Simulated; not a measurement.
# C2H6OSi: single points with varied inputs, part 2 of 2

Gaussian basis; the settings change from run to run. Earlier steps stand in the parts before.

### 7 RPA/6-31G*

File in.yaml:

```yaml
crystal:
  periodic: [false, false, false]
  atoms:
    - {symbol: C, position_ang: [-0.937126, -0.566359, -0.936431]}
    - {symbol: Si, position_ang: [-0.300540, 0.187770, 0.639859]}
    - {symbol: C, position_ang: [1.592550, 0.503918, 0.485056]}
    - {symbol: O, position_ang: [2.209168, 0.226124, -0.513810]}
    - {symbol: H, position_ang: [-0.425095, -1.509246, -1.138875]}
    - {symbol: H, position_ang: [-0.751221, 0.103114, -1.778708]}
    - {symbol: H, position_ang: [-2.010096, -0.759358, -0.875975]}
    - {symbol: H, position_ang: [-0.495923, -0.696662, 1.823075]}
    - {symbol: H, position_ang: [-0.934715, 1.500164, 0.949398]}
    - {symbol: H, position_ang: [2.136200, 0.959334, 1.349310]}
basis:
  gaussian: {orbitals: "6-31G*"}
hamiltonian: {xc: {name: r2SCAN}}
correlation: {method: rpa}
```

The run is started by

```
$ dft run in.yaml --threads 2 --pin off --events-out ev --progress --plain --max-ram 4352MiB
```

Output, shortened:

```text
Functional definition: r2SCAN
  name "r2SCAN"
  cite "Furness, Kaplan, Ning, Perdew & Sun, J. Phys. Chem. Lett. 11, 8208 (2020) doi:10.1021/acs.jpclett.0c02405"
  cite "Furness, Kaplan, Ning, Perdew & Sun, J. Phys. Chem. Lett. 11, 9248 (2020) doi:10.1021/acs.jpclett.0c03077"
  parent r2scan
[...]
771 factors; integrals over basis functions are off by at most 1.0e-3 eV
[...]
mean field -12092.11285334 eV, -444.3769510316 hartree, gradient 2.6e-6 eV, S^2 0.000000; 0 other end points of the search recorded, 0 dependent functions left out
8 core orbitals not correlated: weight in the atoms' cores, before any rotation towards them, 1.000 or more for the frozen orbitals, at most 0.000 for the correlated occupied ones
reference -12053.60868789 eV, -442.9619490506 hartree; 12, 12 occupied and 56, 56 virtual orbitals, 771 factors
Total energy: -12075.39539077 eV, -443.7625956137 hartree
```

It took 3.2 s on 2 threads of Arm Neoverse V2, shared host.

### 8 HSE06/aug-cc-pVDZ

Set apart from the defaults: atoms shaken by 0.03 Å, density fitting with cc-pVTZ-jkfit, D3(BJ) dispersion, the search for lower states set to off.

File in.yaml:

```yaml
crystal:
  periodic: [false, false, false]
  atoms:
    - {symbol: C, position_ang: [-0.926491, -0.614289, -0.940705]}
    - {symbol: Si, position_ang: [-0.298760, 0.182640, 0.625895]}
    - {symbol: C, position_ang: [1.556233, 0.504753, 0.449073]}
    - {symbol: O, position_ang: [2.175351, 0.229700, -0.497300]}
    - {symbol: H, position_ang: [-0.479318, -1.508172, -1.171443]}
    - {symbol: H, position_ang: [-0.712611, 0.117352, -1.777949]}
    - {symbol: H, position_ang: [-2.041242, -0.752887, -0.882000]}
    - {symbol: H, position_ang: [-0.490638, -0.685178, 1.790126]}
    - {symbol: H, position_ang: [-0.968720, 1.458576, 0.973466]}
    - {symbol: H, position_ang: [2.157334, 0.986222, 1.319979]}
basis:
  gaussian: {orbitals: aug-cc-pVDZ, fitting: {mean_field: cc-pVTZ-jkfit}}
hamiltonian: {xc: {name: HSE06}, dispersion: d3bj}
scf: {lower_state_search: off}
output: {forces: true}
```

The command is unchanged.

Output, shortened:

```text
Functional definition: HSE06
  name "HSE06"
  cite "Heyd, Scuseria & Ernzerhof, J. Chem. Phys. 118, 8207 (2003) doi:10.1063/1.1564060"
  cite "Krukau, Vydrov, Izmaylov & Scuseria, J. Chem. Phys. 125, 224106 (2006) doi:10.1063/1.2404663"
  cite "Heyd & Scuseria, J. Chem. Phys. 120, 7274 (2004) doi:10.1063/1.1668634"
  cite "Ernzerhof & Perdew, J. Chem. Phys. 109, 3313 (1998) doi:10.1063/1.476928"
  cite "Perdew, Burke & Ernzerhof, Phys. Rev. Lett. 77, 3865 (1996) doi:10.1103/PhysRevLett.77.3865"
  parent pbe
[...]
  # The whole range is PBE's own exchange, as in plane waves. The composition of these papers is wPBEh.
[...]
538 factors; integrals over basis functions are off by at most 2.4e-1 eV
538 factors; integrals over basis functions are off by at most 2.4e-6 eV
[...]
Atom 1 at    -0.298760     0.182640     0.625895 Å, force    -0.587912    -0.227434    -0.200939 eV/Å
Atom 2 at     1.556233     0.504753     0.449073 Å, force    -0.660605     1.677084     4.357636 eV/Å
Atom 3 at     2.175351     0.229700    -0.497300 Å, force     2.260247    -1.275048    -4.147339 eV/Å
Atom 4 at    -0.479318    -1.508172    -1.171443 Å, force     1.338721    -2.561247    -0.555104 eV/Å
Atom 5 at    -0.712611     0.117352    -1.777949 Å, force    -0.271433    -0.721744     0.602586 eV/Å
Atom 6 at    -2.041242    -0.752887    -0.882000 Å, force     0.821571     0.087003    -0.097536 eV/Å
Atom 7 at    -0.490638    -0.685178     1.790126 Å, force     0.013513    -0.427879     0.591624 eV/Å
Atom 8 at    -0.968720     1.458576     0.973466 Å, force    -0.130172     0.332842    -0.072867 eV/Å
Atom 9 at     2.157334     0.986222     1.319979 Å, force    -0.741089    -0.238315    -0.271273 eV/Å
Dipole moment:    -0.340288     0.009399     0.153025 e Å
Checks for a lower state left out: stability, starts, cluster_reference, orbital_swaps, neighbouring_geometries, increment
```

Wall time 2 s (2 threads of Arm Neoverse V2, shared host).

Largest force 4.892 eV/Å, dipole 1.79 D.

### 9 B2PLYP/cc-pVDZ

Options: atoms shaken by 0.03 Å.

File in.yaml:

```yaml
crystal:
  periodic: [false, false, false]
  atoms:
    - {symbol: C, position_ang: [-1.004964, -0.549444, -0.953883]}
    - {symbol: Si, position_ang: [-0.313506, 0.189752, 0.623046]}
    - {symbol: C, position_ang: [1.587686, 0.480032, 0.477308]}
    - {symbol: O, position_ang: [2.244241, 0.258488, -0.466702]}
    - {symbol: H, position_ang: [-0.423851, -1.494703, -1.148025]}
    - {symbol: H, position_ang: [-0.704436, 0.133189, -1.809802]}
    - {symbol: H, position_ang: [-1.975590, -0.753964, -0.881460]}
    - {symbol: H, position_ang: [-0.498638, -0.743405, 1.799870]}
    - {symbol: H, position_ang: [-0.945050, 1.485566, 0.934135]}
    - {symbol: H, position_ang: [2.142459, 0.965116, 1.357344]}
basis:
  gaussian: {orbitals: cc-pVDZ}
hamiltonian: {xc: {name: B2PLYP}}
output: {forces: true}
```

The command is unchanged.

Output, shortened:

```text
Functional definition: B2PLYP
  name "B2PLYP"
  cite "Grimme, J. Chem. Phys. 124, 034108 (2006) doi:10.1063/1.2148954"
  cite "Becke, Phys. Rev. A 38, 3098 (1988) doi:10.1103/PhysRevA.38.3098"
  cite "Lee, Yang & Parr, Phys. Rev. B 37, 785 (1988) doi:10.1103/PhysRevB.37.785"
[...]
831 factors; integrals over basis functions are off by at most 1.1e-3 eV
[...]
mean field -12082.73924320 eV, -444.0324772126 hartree, gradient 4.2e-6 eV, S^2 0.000000; 0 other end points of the search recorded, 0 dependent functions left out
8 core orbitals not correlated: weight in the atoms' cores, before any rotation towards them, 1.000 or more for the frozen orbitals, at most 0.000 for the correlated occupied ones
reference -12082.73939811 eV, -444.0324829058 hartree; 12, 12 occupied and 70, 70 virtual orbitals, 831 factors
second order -18.54969442 eV of doubles, -0.00000000 eV of singles
[...]
Atom 0 at    -1.004964    -0.549444    -0.953883 Å, force     6.015815     0.749652    -1.158055 eV/Å
Atom 1 at    -0.313506     0.189752     0.623046 Å, force    -0.162938    -0.594642     0.379320 eV/Å
Atom 2 at     1.587686     0.480032     0.477308 Å, force    -1.309615     1.517879     3.712719 eV/Å
Atom 3 at     2.244241     0.258488    -0.466702 Å, force     2.093780    -1.196723    -3.963250 eV/Å
Atom 4 at    -0.423851    -1.494703    -1.148025 Å, force    -0.510328     0.510554     0.152837 eV/Å
Atom 5 at    -0.704436     0.133189    -1.809802 Å, force    -0.718416    -0.568925     0.715148 eV/Å
Atom 6 at    -1.975590    -0.753964    -0.881460 Å, force    -4.707584    -0.804378     0.024257 eV/Å
Atom 7 at    -0.498638    -0.743405     1.799870 Å, force    -0.012324     0.235084    -0.176637 eV/Å
Atom 8 at    -0.945050     1.485566     0.934135 Å, force    -0.103247     0.341470     0.164553 eV/Å
Atom 9 at     2.142459     0.965116     1.357344 Å, force    -0.585142    -0.189971     0.149109 eV/Å
Dipole moment:    -0.322246    -0.007540     0.113616 e Å
```

Run time: 4.9 s. Hardware: 2 threads of Arm Neoverse V2, shared host.

Largest force 6.172 eV/Å, dipole 1.64 D.

### 10 B3LYP5/ANO-RCC-VTZP

Options: finite nuclei, high accuracy.

File in.yaml:

```yaml
crystal:
  periodic: [false, false, false]
  atoms:
    - {symbol: C, position_ang: [-0.937126, -0.566359, -0.936431]}
    - {symbol: Si, position_ang: [-0.300540, 0.187770, 0.639859]}
    - {symbol: C, position_ang: [1.592550, 0.503918, 0.485056]}
    - {symbol: O, position_ang: [2.209168, 0.226124, -0.513810]}
    - {symbol: H, position_ang: [-0.425095, -1.509246, -1.138875]}
    - {symbol: H, position_ang: [-0.751221, 0.103114, -1.778708]}
    - {symbol: H, position_ang: [-2.010096, -0.759358, -0.875975]}
    - {symbol: H, position_ang: [-0.495923, -0.696662, 1.823075]}
    - {symbol: H, position_ang: [-0.934715, 1.500164, 0.949398]}
    - {symbol: H, position_ang: [2.136200, 0.959334, 1.349310]}
basis:
  gaussian: {orbitals: ANO-RCC-VTZP, nuclear_model: gaussian}
hamiltonian: {xc: {name: B3LYP5}}
accuracy: high
```

Launched as before.

Output, shortened:

```text
Functional definition: B3LYP5
  name "B3LYP5"
  cite "Stephens, Devlin, Chabalowski & Frisch, J. Phys. Chem. 98, 11623 (1994) doi:10.1021/j100096a001"
  cite "Becke, Phys. Rev. A 38, 3098 (1988) doi:10.1103/PhysRevA.38.3098"
  cite "Lee, Yang & Parr, Phys. Rev. B 37, 785 (1988) doi:10.1103/PhysRevB.37.785"
  cite "Vosko, Wilk & Nusair, Can. J. Phys. 58, 1200 (1980) doi:10.1139/p80-159"
[...]
3995 factors; integrals over basis functions are off by at most 3.8e-9 eV
[...]
mean field -12113.78816959 eV, -445.1735042120 hartree, gradient 9.8e-8 eV, S^2 0.000000; 0 other end points of the search recorded, 0 dependent functions left out
reference -12113.78821989 eV, -445.1735060606 hartree; 20, 20 occupied and 188, 188 virtual orbitals, 3995 factors
Total energy: -12113.78821989 eV, -445.1735060606 hartree
Relativity: scalar
```

Run time: 99 s. Hardware: 2 threads of Arm Neoverse V2, shared host; peak memory 1.4 GiB.

### 11 All runs side by side

```csv
level,charge,multiplicity,geometry,functions,energy (eV),time
revPBE/6-31G*,-1,2,shaken,76,-12083.044,1.4 s
BHLYP/cc-pVDZ,1,2,"relaxed, point charge",90,-12079.129,9 s
BHLYP/STO-3G,0,1,relaxed,30,-11948.537,1.1 s
CAM-B3LYP/aug-cc-pVTZ,0,3,relaxed,326,-12093.737,25 s
wB97/ANO-RCC-VTZP,0,3,relaxed,208,-12113.435,2.9 min
RPA/6-31G*,0,1,relaxed,76,-12075.395,3.2 s
HSE06/aug-cc-pVDZ,0,1,shaken,150,-12087.580,2 s
B2PLYP/cc-pVDZ,0,1,shaken,90,-12087.748,4.9 s
B3LYP5/ANO-RCC-VTZP,0,1,relaxed,208,-12113.788,99 s
```

### 12 Summary of results

The summary covers parts 1 to 2.

```
                                         quantity                       value
                                             runs                           9
                                         quickest         BHLYP/STO-3G, 1.1 s
                                          slowest  wB97/ANO-RCC-VTZP, 2.9 min
spread of total energies, same state and geometry                    165.3 eV
```

**Reading.** wB97/ANO-RCC-VTZP took 166 times as long as BHLYP/STO-3G. The jobs differ in tasks and options as well as level. Total energies at one charge and spin differ by 165 eV between levels, so only differences within one level mean anything. Some of these runs are scalar-relativistic and others not, which shifts the totals of all-electron atoms past neon by eV; core potentials, where a basis has them, take the core out of the total altogether. At the PBE0-D4/def2-TZVP geometry and in the same state, runs without warnings or point charges leave forces up to 3.64 eV/Å (BHLYP/STO-3G), against 6.2 eV/Å where the atoms were moved.
